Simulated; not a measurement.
# ZrC: stress in a strained cell

ZrC is deformed so: zz strain of +1 %. What stress and forces result, by LAPW, PAW and all-electron datasets made for the crystal?

Computed with an electronic-structure code (DFT PBE, scalar-relativistic, unless a step's input says otherwise).

## 1. Starting point

The structure is cubic, space group Fm-3m (No. 225). Conventional cell: a = 4.700 Å, b = 4.700 Å, c = 4.700 Å, α = 90.00°, β = 90.00°, γ = 90.00°. Around Zr (site symmetry m-3m) lie 6 C at 2.35 Å. C (site symmetry m-3m) has 6 Zr at 2.35 Å as nearest neighbours.

As a file:

```cif
data_structure
_symmetry_space_group_name_H-M 'Fm-3m'
_symmetry_Int_Tables_number 225
_cell_length_a 4.7004
_cell_length_b 4.7004
_cell_length_c 4.7004
_cell_angle_alpha 90.000
_cell_angle_beta 90.000
_cell_angle_gamma 90.000
_cell_volume 103.85
loop_
_atom_site_label
_atom_site_type_symbol
_atom_site_symmetry_multiplicity
_atom_site_Wyckoff_symbol
_atom_site_fract_x
_atom_site_fract_y
_atom_site_fract_z
_atom_site_occupancy
Zr1 Zr 4 b 0.50000 0.00000 0.00000 1
C1 C 4 a 0.00000 0.00000 0.00000 1
```

The file gives the conventional cell by its symmetry; the runs use the cell typed in the input.

Atoms are numbered in the order of the input: Zr1, C2.

## 2. The deformed structure

Space group Fm-3m before, I4/mmm after.

## 3. Full-potential LAPW

input.yaml reads:

```yaml
crystal:
  lattice:
    - [0.0, 2.35021, 2.3737121]
    - [2.35021, 0.0, 2.3737121]
    - [2.35021, 2.35021, 0.0]
  atoms:
    - { symbol: Zr, position: [0.5, 0.5, 0.5] }
    - { symbol: C, position: [0.0, 0.0, 0.0] }
kpoints:
  mp_grid: { grid: [15, 15, 15] }
  band_path:
    path:
      - [0.0, 0.0, 0.0]
      - [0.0, 0.5, 0.5]
      - [0.25, 0.75, 0.5]
      - [0.0, 0.5, 0.0]
      - [0.0, 0.0, 0.0]
      - [0.5, 0.5, 0.0]
      - [0.3725370062, 0.6274629938, 0.0]
      - [-0.3725370062, 0.3725370062, 0.0]
      - [0.0, 0.0, 0.0]
    npoints: 5
scf:
  occupations: { method: fermi_dirac, width: 0.05 }
hamiltonian:
  xc: pbe
  pseudopotentials: { kind: all_electron, lapw: { basis_error: 0.00025 } }
output:
  forces: true
  stress: true
  eigenvalues: true
```

Launch:

```console
> dft run input.yaml --threads 1 --pin off --max-ram 3072MiB --backend cpu --events-out ev --progress --plain --runs-dir out
```

The program printed, shortened:

```text
LAPW: plane waves up to 8.853 Å⁻¹, error target 2.5e-4 eV per atom; small_component_spin mean_spin; C in spheres of 1.053 Å, 6 of its electrons in bands, Dirac shells []; Zr in spheres of 1.298 Å, 30 of its electrons in bands, Dirac shells []
[...]
Pseudopotentials: kind: all_electron
Pseudopotential: Zr, LAPW, valence charge 30, Koelling and Harmon's equation, gaussian nucleus
Pseudopotential: C, LAPW, valence charge 6, Koelling and Harmon's equation, gaussian nucleus
Functional definition: PBE
[...]
Crystal: 2 atoms, lattice volume = 26.222 Å³
Basis set: ecut = 298.60227744425487 eV, 315 PW (Γ), exchange–correlation at level 2
Bands: 22, of which v1, the nominal top of the filled ones, is band 18 counted from 1 (17 counted from 0)
Symmetry: 16 space group operations
Space group: I4/mmm (ITA 139), of the structure as read, at distance tolerance 3.0e-5 Å
k-points: 288 of 3375
[...]
SCF iter   1: F=—  HF=-98967.565663 eV  |F-HF|=—  |Δ(HF+E_count)|=         —  Δρ=1.21e-1  dr2=5.58e0  ethr=1.55e-2  ⟨swp⟩=2.0  Hψ=41498  notcnv=0
[...]
the basis was enlarged: its passes take 359.3 KiB over the memory plan, 1 of 1 planned eigensolver slots
[...]
SCF iter  10: F=-98965.692743 eV  HF=-98965.692743 eV  |F-HF|=8.73e-11  |Δ(HF+E_count)|=   4.26e-8  Δρ=3.23e-6  dr2=2.66e-9  ethr=5.15e-10  ⟨swp⟩=2.0  Hψ=19617  notcnv=0
[...]
NSCF: frozen V_eff on 41 k-points
SCF converged after 10 iterations
Free energy (F): -98965.692743 eV
[...]
E sigma→0 (E₀):  -98965.691458 eV
Entropy (-TS):   -0.002569 eV (-1.285 meV/atom)
Fermi energy:    16.325349 eV
[...]
--- Forces (eV/Å), atoms counted from 1 ---
  atom   1  Zr     0.00000000    -0.00000000     0.00000000
  atom   2  C     -0.00000000     0.00000000    -0.00000000
[...]
--- Stress (GPa, compression-positive) ---
        0.190063       0.000000       0.000000
        0.000000       0.190063       0.000000
        0.000000       0.000000      -3.192449
  P = ⅓ Tr σ = -0.9374 GPa (-9.374 kbar)
--- Band table (eV; the first three rows and the last of 288) ---
  k-point 0: bands = ["-381.6561", "-294.5403", "-294.5357", "-294.5357", "-248.2886", "-151.7044", "-151.7044", "-151.7010", "-151.6931", "-151.6885", "-31.8015", "-9.5270", "-9.5185", "-9.5185", "5.0614", "17.2336", "17.2824", "17.2824", "17.3606", "17.4578", "17.4578", "19.0551"]
[...]
```

Wall time 30 s (1 thread of Intel Xeon 6975P-C (Granite Rapids), shared host); peak memory 0.81 GiB.

Read from it: pressure -0.94 GPa; no gap.

## 4. PAW with frozen cores

input.yaml reads:

```yaml
crystal:
  lattice:
    - [0.0, 2.35021, 2.3737121]
    - [2.35021, 0.0, 2.3737121]
    - [2.35021, 2.35021, 0.0]
  atoms:
    - { symbol: Zr, position: [0.5, 0.5, 0.5] }
    - { symbol: C, position: [0.0, 0.0, 0.0] }
kpoints:
  mp_grid: { grid: [15, 15, 15] }
scf:
  occupations: { method: fermi_dirac, width: 0.05 }
hamiltonian:
  xc: pbe
  pseudopotentials: { kind: paw }
output:
  forces: true
  stress: true
  eigenvalues: true
  efg: { contact_densities: true }
```

Launch:

```console
> dft run input.yaml --threads 1 --pin off --max-ram 3072MiB --backend cpu --events-out ev --progress --plain --runs-dir out
```

The program printed, shortened:

```text
Zr: output.efg is read without spin–orbit coupling, which moves field gradients at and beside such atoms by some per cent and up to a factor of two; PAW files take it under magnetization.noncollinear and magnetization.spin_orbit
[...]
Pseudopotentials: kind: paw
Pseudopotential: Zr, paw, valence charge 12, recommended cutoff 420 eV (normal)
Pseudopotential: C, paw, valence charge 4, recommended cutoff 420 eV (normal)
[... 1 set-up line as earlier in the session ...]
[...]
Crystal: 2 atoms, lattice volume = 26.222 Å³
Basis set: ecut = 420 eV, 531 PW (Γ), exchange–correlation on 48×48×48 points (8 copies of the dense FFT grid, shifted against one another)
Bands: 12, of which v1, the nominal top of the filled ones, is band 8 counted from 1 (7 counted from 0)
[... 2 set-up lines as earlier in the session ...]
k-points: 288 of 3375
[...]
Fermi energy:    14.689540 eV
[...]
--- Forces (eV/Å), atoms counted from 1 ---
  atom   1  Zr     0.00000000    -0.00000000     0.00000000
  atom   2  C     -0.00000000     0.00000000    -0.00000000
[...]
--- Stress (GPa, compression-positive) ---
        0.127623       0.000000       0.000000
        0.000000       0.127623       0.000000
        0.000000      -0.000000      -3.254645
  P = ⅓ Tr σ = -0.9998 GPa (-9.998 kbar)
--- PAW observables at the nuclei: V_zz in 10²¹ V/m², potentials from the cell's mean, atoms counted from 1 ---
  atom   1  Zr V_zz =    +1.492058   η = 0.0000   by run symmetry: allowed
            electrostatic potential = -5929.645929 V   contact ρ = 490519.688928 e/Å³
  atom   2  C  V_zz =    +0.114931   η = 0.0000   by run symmetry: allowed
            electrostatic potential = -423.397892 V   contact ρ = 869.766902 e/Å³
--- Band table (eV; the first three rows and the last of 288) ---
  k-point 0: bands = ["-33.4382", "-11.1629", "-11.1544", "-11.1544", "3.4248", "15.5976", "15.6462", "15.6462", "15.7252", "15.8224", "15.8224", "17.4201"]
[...]
```

It took 3.6 s on 1 thread of Intel Xeon 6975P-C (Granite Rapids), shared host; peak memory 0.46 GiB.

Result: pressure -1.00 GPa; no gap; Vzz Zr1 1.49 (η = 0.00), C2 0.11 (η = 0.00) (10²¹ V/m²).

## 5. Datasets made for this crystal

Edit input.yaml of step 4 so:

```diff
@@ -14,3 +14,3 @@
   xc: pbe
-  pseudopotentials: { kind: paw }
+  pseudopotentials: { kind: all_electron, datasets: crystal }
 output:
```

Launch:

```console
> dft run input.yaml --threads 1 --pin off --max-ram 3072MiB --backend cpu --events-out ev --progress --plain --runs-dir out
```

The program printed, shortened:

```text
[...]
Zr: output.efg is read without spin–orbit coupling, which moves field gradients at and beside such atoms by some per cent and up to a factor of two; PAW files take it under magnetization.noncollinear and magnetization.spin_orbit
[...]
[... 1 set-up line as earlier in the session ...]
Pseudopotential: Zr, paw, valence charge 12, recommended cutoff 280 eV (normal), Koelling and Harmon's equation, gaussian nucleus
Pseudopotential: C, paw, valence charge 4, recommended cutoff 280 eV (normal), Koelling and Harmon's equation, gaussian nucleus
[... 1 set-up line as earlier in the session ...]
[...]
Crystal: 2 atoms, lattice volume = 26.222 Å³
Basis set: ecut = 280 eV, 283 PW (Γ), exchange–correlation on 40×40×40 points (8 copies of the dense FFT grid, shifted against one another)
Bands: 12, of which v1, the nominal top of the filled ones, is band 8 counted from 1 (7 counted from 0)
[... 1 set-up line as earlier in the session ...]
[...]
--- Forces (eV/Å), atoms counted from 1 ---
  atom   1  Zr     0.00000000     0.00000000     0.00000000
  atom   2  C     -0.00000000     0.00000000     0.00000000
[...]
--- Stress (GPa, compression-positive) ---
        0.191258       0.000000       0.000000
        0.000000       0.191258       0.000000
        0.000000       0.000000      -3.191296
  P = ⅓ Tr σ = -0.9363 GPa (-9.363 kbar)
--- PAW observables at the nuclei: V_zz in 10²¹ V/m², potentials from the cell's mean, atoms counted from 1 ---
  atom   1  Zr V_zz =    +1.490571   η = 0.0000   by run symmetry: allowed
            electrostatic potential = -5929.612723 V   contact ρ = 490586.528494 e/Å³
  atom   2  C  V_zz =    +0.114803   η = 0.0000   by run symmetry: allowed
            electrostatic potential = -423.438612 V   contact ρ = 869.914757 e/Å³
--- Band table (eV; the first three rows and the last of 288) ---
  k-point 0: bands = ["-31.8015", "-9.5269", "-9.5185", "-9.5185", "5.0614", "17.2335", "17.2824", "17.2824", "17.3606", "17.4578"]
[...]
```

It took 13 s on 1 thread of Intel Xeon 6975P-C (Granite Rapids), shared host; peak memory 0.64 GiB.

Read from it: pressure -0.94 GPa; no gap; Vzz Zr1 1.49 (η = 0.00), C2 0.11 (η = 0.00) (10²¹ V/m²).

## 6. Side by side

Stress (GPa, compression positive):

| method | xx | yy | zz | yz | xz | xy |
| --- | --- | --- | --- | --- | --- | --- |
| LAPW | 0.19 | 0.19 | -3.19 | 0.00 | 0.00 | 0.00 |
| PAW | 0.13 | 0.13 | -3.25 | 0.00 | 0.00 | 0.00 |
| crystal datasets | 0.19 | 0.19 | -3.19 | 0.00 | 0.00 | 0.00 |

| method | pressure (GPa) | Vzz Zr1 (10²¹ V/m²) | Vzz C2 (10²¹ V/m²) | SCF cycles, all passes |
| --- | --- | --- | --- | --- |
| LAPW | -0.94 | – | – | 10 |
| PAW | -1.00 | 1.49 | 0.11 | 6 |
| crystal datasets | -0.94 | 1.49 | 0.11 | 8 |

## 7. Results

```
                                 quantity                                              value
                                 pressure  LAPW -0.94, PAW -1.00, crystal datasets -0.94 GPa
largest shear or deviatoric stress (LAPW)                                           2.26 GPa
```

**Reading.** The largest part of the stress beyond the pressure is 2.26 GPa in size, in the zz component; the atoms are carried along and not relaxed. No run of the undeformed cell stands beside it, so the pressure holds what the given cell had before the change. PAW: stress within 0.06 GPa of LAPW. Crystal datasets: stress within 0.01 GPa of LAPW.
